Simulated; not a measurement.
# N on CuO (001), part 2 of 3

The task, for CuO: cut and relax a (001) slab, then compare the adsorption sites of N.

DFT PBE, scalar-relativistic, plane waves, PAW. Earlier steps stand in the parts before.

**4. Start: N, top (O)**

Contents of input.yaml:

```yaml
crystal:
  lattice:
    - [2.9487032657, 0.0, 0.0]
    - [-0.0081921842, 2.9486918858, 0.0]
    - [0.0, 0.0, 29.3025242215]
  atoms:
    - { symbol: O, position: [0.5, 0.5, 0.2900773987] }
    - { symbol: Cu, position: [0.5, 0.0, 0.3340263608] }
    - { symbol: O, position: [0.5, 0.5, 0.3779753229] }
    - { symbol: Cu, position: [0.0, 0.5, 0.421924285] }
    - { symbol: O, position: [0.5, 0.5, 0.4657970641] }
    - { symbol: Cu, position: [0.5, 0.0, 0.5095556246] }
    - { symbol: O, position: [0.5, 0.5, 0.5534306575] }
    - { symbol: Cu, position: [0.0, 0.5, 0.597377592] }
    - { symbol: O, position: [0.5, 0.5, 0.6352436854] }
    - { symbol: "N", position: [0.5, 0.5, 0.6823386042] }
basis:
  ecutwfc: 420
kpoints:
  mp_grid: { grid: [10, 10, 1] }
hamiltonian:
  xc: pbe
scf:
  occupations: { method: gaussian, width: 0.1 }
output:
  forces: true
  eigenvalues: true
  write_density: true
  write_potential: true
  elf: true
  volumetric_format: npy
relax:
  adjacent_minimum: "off"
  f_tol: 0.03
  max_steps: 70
  constraints: [{ sites: [0, 1, 2, 3] }]
efield:
  axis: 3
  dipole_correction: true
  ramp_width: 0.04
```

On the command line:

```console
dft run input.yaml --threads 2 --pin off --max-ram 5120MiB --backend cpu --events-out ev --progress --plain --runs-dir out
```

What it wrote:

```text
Warning: RAYON_NUM_THREADS=2 ignored (pool sized by the plan → 2); use --threads N
Engine: dft, aarch64-unknown-linux-gnu
Pseudopotentials: kind: paw
Pseudopotential: O, paw, valence charge 6, recommended cutoff 420 eV (normal), O.paw
Pseudopotential: Cu, paw, valence charge 19, recommended cutoff 420 eV (normal), Cu.paw
Pseudopotential: N, paw, valence charge 5, recommended cutoff 420 eV (normal), N.paw
Functional definition: PBE
  parameter kappa = 0.804
  parameter beta = 0.06672455060314922
  exchange = pbe_x(kappa = kappa, mu = beta*pi^2/3)
  correlation = pbe_c(beta = beta)
Crystal: 10 atoms, lattice volume = 254.780 Å³
Basis set: ecut = 420 eV, 4845 PW (Γ), exchange–correlation on 40×40×400 points (8 copies of the dense FFT grid, shifted against one another)
Bands: 67, of which v1, the nominal top of the filled ones, is band 56 counted from 1 (55 counted from 0)
Symmetry: 2 space group operations
Space group: P2 (ITA 3), of the structure as read, at distance tolerance 6.3e-5 Å
k-points: 52 of 100
Non-local potential: O, projectors of the file, l = 0: 2, l = 1: 2, l = 2: 1
Non-local potential: Cu, projectors of the file, l = 0: 3, l = 1: 2, l = 2: 3, l = 3: 1
Non-local potential: N, projectors of the file, l = 0: 2, l = 1: 2, l = 2: 1
PAW form: soft (Blöchl's): semilocal exchange-correlation on the pseudo side does not see the compensation charge
PAW one-centre angular grid: O, 110 points (default); XC on 64 Gauss nodes
PAW one-centre angular grid: Cu, 590 points (default); XC on 64 Gauss nodes
PAW one-centre angular grid: N, 110 points (default); XC on 64 Gauss nodes
Initial density: superposition of atomic densities (neutral atoms: chi_scale 0, normalization atom), corrected by the library's trained network
Initial wavefunctions: pseudopotential atomic-orbital guess
Functional: x = pbe(κ = 0.804, μ = 0.2195149727645171), c = pbe(β = 0.06672455060314922)
SCF iter   1: F=—  HF=-29710.179930 eV  |F-HF|=—  |Δ(HF+E_count)|=         —  Δρ=2.47e-2  dr2=1.73e1  ethr=1.77e-3  p=0.114 e·Å  D=8.07e-2 V/Å  ΔV_dip=-2.36 eV  dr2_dipole=1.01e1  V_vac-E_F(+/−)=6.31/8.68 eV  ⟨swp⟩=7.3  Hψ=14408  notcnv=0  defer=71
efield: sawtooth ramp at fractional position 0.9662 (placed from the atoms, in the widest stretch of the axis that holds none; the zero of the levels goes with the place), width 0.0400; the density the first Hamiltonian is built on has a dipole p = 0.114 e·Å; the dipole correction subtracts the counter field D = 8.07e-2 V/Å, which shifts the + side's vacuum level by -2.36 eV against the − side's; the planar-averaged density in the ramp window peaks in size at 7.2e-6 e/Å³
preconditioner: auto → LDOS  [metal: Δε(μ)=0.019 eV  Ē_g=10.316 eV  σ=0.100 eV  W_gap=0.11  n_scr=58 (ndim 8)  ℏωp=20.7 eV  f_vac=0.547  D(μ)=6.22/eV (n_scr^D=18)  β→1.0]
SCF iter   2: F=—  HF=-29709.947318 eV  |F-HF|=—  |Δ(HF+E_count)|=   2.33e-1  Δρ=1.33e-2  dr2=2.93e0  ethr=1.77e-3  p=0.071 e·Å  D=5.03e-2 V/Å  ΔV_dip=-1.47 eV  dr2_dipole=1.73e0  V_vac-E_F(+/−)=6.96/8.43 eV  ⟨swp⟩=2.0  Hψ=4338  notcnv=0  defer=204
SCF iter   3: F=—  HF=-29709.984603 eV  |F-HF|=—  |Δ(HF+E_count)|=   3.73e-2  Δρ=5.66e-3  dr2=1.83e-1  ethr=1.77e-3  p=0.083 e·Å  D=5.93e-2 V/Å  ΔV_dip=-1.74 eV  dr2_dipole=6.26e-2  V_vac-E_F(+/−)=6.76/8.50 eV  ⟨swp⟩=2.0  Hψ=3549  notcnv=0  defer=204
SCF iter   4: F=—  HF=-29709.981094 eV  |F-HF|=—  |Δ(HF+E_count)|=   3.51e-3  Δρ=2.02e-3  dr2=1.99e-2  ethr=1.65e-4  p=0.081 e·Å  D=5.72e-2 V/Å  ΔV_dip=-1.68 eV  dr2_dipole=7.48e-3  V_vac-E_F(+/−)=6.80/8.48 eV  ⟨swp⟩=1.7  Hψ=3959  notcnv=0  defer=191
SCF iter   5: F=—  HF=-29709.981036 eV  |F-HF|=—  |Δ(HF+E_count)|=   5.80e-5  Δρ=8.18e-4  dr2=4.94e-3  ethr=1.79e-5  p=0.078 e·Å  D=5.54e-2 V/Å  ΔV_dip=-1.62 eV  dr2_dipole=1.82e-3  V_vac-E_F(+/−)=6.84/8.46 eV  ⟨swp⟩=1.5  Hψ=3475  notcnv=0  defer=185
SCF iter   6: F=—  HF=-29709.981365 eV  |F-HF|=—  |Δ(HF+E_count)|=   3.29e-4  Δρ=3.68e-4  dr2=1.99e-3  ethr=4.45e-6  p=0.078 e·Å  D=5.53e-2 V/Å  ΔV_dip=-1.62 eV  dr2_dipole=1.05e-3  V_vac-E_F(+/−)=6.84/8.46 eV  ⟨swp⟩=1.0  Hψ=3318  notcnv=0  defer=185
SCF iter   7: F=—  HF=-29709.981538 eV  |F-HF|=—  |Δ(HF+E_count)|=   1.72e-4  Δρ=9.75e-5  dr2=4.27e-5  ethr=1.79e-6  p=0.078 e·Å  D=5.55e-2 V/Å  ΔV_dip=-1.63 eV  dr2_dipole=1.11e-5  V_vac-E_F(+/−)=6.84/8.47 eV  ⟨swp⟩=1.0  Hψ=3312  notcnv=0  defer=185
SCF iter   8: F=-29709.981579 eV  HF=-29709.981578 eV  |F-HF|=1.43e-6  |Δ(HF+E_count)|=   4.02e-5  Δρ=3.68e-5  dr2=4.22e-6  ethr=2.03e-8  p=0.078 e·Å  D=5.55e-2 V/Å  ΔV_dip=-1.63 eV  dr2_dipole=1.32e-10  V_vac-E_F(+/−)=6.84/8.47 eV  ⟨swp⟩=23.0  Hψ=38891  notcnv=0
SCF 1 converged in 8 iterations: F = -29709.981579 eV  dr2 = 4.22e-6
relax step   1: F+E_penalty+E_count = -29709.98157925 eV  Δ(F+E_penalty+E_count) = +0.000e0 eV  max|allowed force component| = 7.119e0 eV/Å  Δτ_max = 0.0000 Å  (8 SCF iters, dr2 threshold 2.25e-5 eV, accepted)
[... from here on, the SCF cycles and remarks between the steps are left out ...]
relax step   2: F+E_penalty+E_count = -29710.43409056 eV  Δ(F+E_penalty+E_count) = -4.525e-1 eV  max|allowed force component| = 5.118e0 eV/Å  Δτ_max = 0.0750 Å  (8 SCF iters, dr2 threshold 1.00e-4 eV, accepted)
relax step   3: F+E_penalty+E_count = -29710.57555230 eV  Δ(F+E_penalty+E_count) = -1.415e-1 eV  max|allowed force component| = 6.494e0 eV/Å  Δτ_max = 0.1730 Å  (8 SCF iters, dr2 threshold 1.00e-4 eV, accepted)
relax step   4: F+E_penalty+E_count = -29710.80687528 eV  Δ(F+E_penalty+E_count) = -2.313e-1 eV  max|allowed force component| = 8.683e-1 eV/Å  Δτ_max = 0.1605 Å  (8 SCF iters, dr2 threshold 1.00e-4 eV, accepted)
relax step   5: F+E_penalty+E_count = -29710.81606119 eV  Δ(F+E_penalty+E_count) = -9.186e-3 eV  max|allowed force component| = 2.276e-1 eV/Å  Δτ_max = 0.0210 Å  (7 SCF iters, dr2 threshold 4.71e-5 eV, accepted)
relax step   6: F+E_penalty+E_count = -29710.81665428 eV  Δ(F+E_penalty+E_count) = -5.931e-4 eV  max|allowed force component| = 3.062e-2 eV/Å  Δτ_max = 0.0231 Å  (8 SCF iters, dr2 threshold 3.24e-6 eV, accepted)
relax step   7: F+E_penalty+E_count = -29710.81679366 eV  Δ(F+E_penalty+E_count) = -1.394e-4 eV  max|allowed force component| = 7.435e-3 eV/Å  Δτ_max = 0.0097 Å  (9 SCF iters, accepted)
WARN: The output density's exchange-correlation potential varies sharply where the density is thin. Do not read a vacuum level from v_tot or v_xc, or from such a field of the output density. On a cell that repeats whose density bears no net charge and no dipole along the vacuum's axis use v_es (v_loc + v_h of the components); under efield.dipole_correction with no amplitude use v_es + v_field, which holds any external_charges[].barrier, or the levels of the report's work_function block, which leave it out; under a non-zero efield.amplitude the vacuum is tilted and has no level; on a cell that repeats and bears such a dipole with no correction it is tilted too, and efield.dipole_correction with no amplitude gives each side of its ramp a level where efield: is served; in a cell that repeats whose density bears a net charge (total_charge, or a fill off its count) it is curved and has none; of a slab under crystal.periodic whose density bears no net charge use v_es, which has a level on each side, short of where the two are joined; of another it falls or rises all the way out and has none; of a slab beside external_charges read slab_vacuum_level instead, which it has where they leave it neutral. The grid or the basis barely resolves most such structure, and the values can differ between equally converged runs; as a rule a tighter scf.convergence.dr2_threshold does not remove it. Where the density itself ripples (under the LDA too) a higher basis.ecutwfc lessens it. The files hold the spikes' plane waves up to the density's cutoff. Files: v_tot_of_output_density and the like, and their columns of v_z.tsv (output.write_potential); v_xc_of_output_density and the like, and their columns of v_comp_z.tsv (output.write_potential_components). Measured: with its Gaussian average of σ = 0.25 Å subtracted twice, the exchange-correlation potential is over 0.1 eV at 18 of the grid points where the equally averaged density (valence and model cores) is under 1e-3 e/Å³, and 0.131 eV at the most among them, at an averaged density of 4.6e-8 e/Å³. The input density's (outcome.potential() and, of a run that writes arrays, v_tot and v_xc) is over 0.1 eV, so measured, at 520 points of its own thin density, 0.174 eV at the most. See output.write_potential in the manual, Limitations
SCF converged after 9 iterations
Free energy (F): -29710.816794 eV
Harris-Foulkes:  -29710.816794 eV  (|F-HF|=1.49e-7)
Internal energy: -29710.769526 eV  (E = F + TS)
E sigma→0 (E₀):  -29710.793160 eV
Entropy (-TS):   -0.047267 eV (-4.727 meV/atom)
Fermi energy:    -0.071978 eV
Dipole field:    D = 0.076426 V/Å  (p = 0.107608 e·Å, saw-weighted, corrected)
Work function:   Φ+ = 6.2240 eV   Φ− = 8.4635 eV
Levels:          The Fermi level and band energies are counted from a zero that moves with the ramp; work functions are not
--- Per-component energies (eV) ---
  E_band       = -3049.126278
  E_kinetic    = 2173.581007
  E_local      = -250201.898060  (includes V_loc(G=0)·N_el)
  E_nonlocal   = 1848.422160
  E_hartree    = 123053.585472
  E_xc         = -773.594457
  E_vxc        = -990.902553  (∫ρ·V_xc dr)
  E_paw        = -7559.386439  (= ΣΔE_a)
  E_vpaw       = -1988.087849  (= ΣTr[D̂ρ^β])
  E_aug_tail   = 0.013360  (compensation charges beyond the density's cutoff)
  E_efield     = 0.004112  (sawtooth field / dipole correction)
  E_vefield    = 2.544718  (∫n·V_field dr)
  E_ewald      = 101748.503319
  E_smearing   = -0.047267  (= −TS)
  E_closure    = -0.000000  (closes the sum)
  Σ components = -29710.816794   (vs F -29710.816794, Δ=0.00e0)
--- Forces (eV/Å), atoms counted from 1 ---
  atom   1  O      0.00000000    -0.00000000     2.17526470
  atom   2  Cu    -0.00000000    -0.00000000    -1.90326550
  atom   3  O     -0.00000000     0.00000000    -0.19574224
  atom   4  Cu    -0.00000000    -0.00000000    -0.08006441
  atom   5  O      0.00000000    -0.00000000     0.00246379
  atom   6  Cu     0.00000000     0.00000000     0.00700755
  atom   7  O     -0.00000000     0.00000000    -0.00743512
  atom   8  Cu     0.00000000    -0.00000000     0.00043856
  atom   9  O      0.00000000     0.00000000     0.00474161
  atom  10  N     -0.00000000     0.00000000    -0.00337262
  max |Σ_I F_I| component: 3.63e-5 eV/Å
--- Band table (eV; the first three rows and the last of 52) ---
  k-point 0: bands = ["-113.0219", "-112.8296", "-112.7563", "-112.3910", "-70.5985", "-70.5579", "-70.3384", "-70.3140", "-70.2548", "-70.2010", "-69.9381", "-69.9375", "-69.9242", "-69.8119", "-69.7925", "-69.7463", "-26.2291", "-19.6753", "-19.2193", "-18.7449", "-16.9011", "-13.6921", "-7.8032", "-7.6062", "-7.3419", "-7.2402", "-6.1249", "-5.5023", "-5.4393", "-5.2709", "-4.5679", "-4.4787", "-3.7732", "-3.7476", "-3.6766", "-3.4177", "-3.3058", "-3.2328", "-3.1419", "-2.8713", "-2.5896", "-2.4434", "-2.4380", "-2.4166", "-2.3604", "-2.1894", "-2.1781", "-2.1343", "-2.1250", "-1.9637", "-1.6769", "-1.5457", "-0.6108", "-0.2085", "0.2965", "0.4451", "0.7916", "1.1840", "1.4691", "1.5559", "2.5778", "3.8779", "5.1595", "5.7976", "6.4887", "6.9434", "7.9044"]
[... 3 lines left out ...]
--- Relaxed structure (7 steps of the walk, 7 accepted, 0 SCFs on fresh bases) ---
  F+E_penalty+E_count = -29710.81679366 eV   max|allowed force component| = 7.435e-3 eV/Å
  atoms:
    - { symbol: O, position: [0.5, 0.5, 0.2900773987] }
    - { symbol: Cu, position: [0.49999999999999994, 0.0, 0.3340263608] }
    - { symbol: O, position: [0.5, 0.5, 0.3779753229] }
    - { symbol: Cu, position: [2.168404344971009e-19, 0.5, 0.421924285] }
    - { symbol: O, position: [0.5, 0.5, 0.4659965046951763] }
    - { symbol: Cu, position: [0.49999999999999994, -1.1171241380674907e-34, 0.5099103214162466] }
    - { symbol: O, position: [0.5, 0.5, 0.5533405604758548] }
    - { symbol: Cu, position: [-4.336808689942018e-19, 0.5, 0.5969894566283751] }
    - { symbol: O, position: [0.5, 0.5, 0.6466528147921592] }
    - { symbol: N, position: [0.5, 0.5, 0.6876079876976802] }
```

Wall time 5.8 min (2 threads of Arm Neoverse V2, shared host); peak memory 0.93 GiB.

Step by step:

```csv
step,energy from step 1 (eV/cell),largest force component (eV/Å)
1,0.0000,7.1188
2,-0.4525,5.1184
3,-0.5940,6.4944
4,-0.8253,0.8683
5,-0.8345,0.2276
6,-0.8351,0.0306
7,-0.8352,0.0074
```

Step 1 is the start.

This gives work function 6.22 eV (top face), 8.46 eV (bottom face); dipole along +c 0.108 e·Å per cell.

Density in a lattice plane of the grid's cell (edges 2.95 and 29.30 Å, at 0.500 of the third edge), which holds O and Cu and N.

Ten even steps from '0' (0.00 e/Å³) to '9' (57.02 e/Å³):
```
000000
000000
000000
000000
000000
000000
000100
910001
000100
000000
000000
000000
000000
000000
000000
000000
000000
000000
000000
000000
```
Columns run along the first of these edges and rows up along the second, over one cell in 6 and 20 even steps from the bottom left corner. Atoms in the plane (fractional): O at (0.50, 0.29), O at (0.50, 0.38), Cu at (0.00, 0.42), O at (0.50, 0.47), O at (0.50, 0.55), Cu at (1.00, 0.60), O at (0.50, 0.65), N at (0.50, 0.69).

ELF in the same plane.

Ten even steps from ' ' (0.00) to '@' (0.92):
```
            
            
            
            
            
  ##@@%%@@##
  ==%%==%%==
@@==..  ..==
  ==%%==%%==
    ::--::  
....%%%%%%..
::..**%%**..
  ..==**==..
  ++%%**%%++
  ..==++==..
            
            
            
            
            
```
Columns run along the first of these edges and rows up along the second, over one cell in 6 and 20 even steps from the bottom left corner. Atoms in the plane (fractional): O at (0.50, 0.29), O at (0.50, 0.38), Cu at (0.00, 0.42), O at (0.50, 0.47), O at (0.50, 0.55), Cu at (1.00, 0.60), O at (0.50, 0.65), N at (0.50, 0.69).

Both are smooth fields of the valence electrons: close to the nuclei they are not physical.

Maxima of ELF outside the ion cores: 0.93 beside N, off the lines to its neighbours, 0.6 Å from N; 0.87 beside O, off the lines to its neighbours, 0.6 Å from O; 0.86 in the shell around O, 0.6 Å from O.

(Part 2 of 3 ends here.)
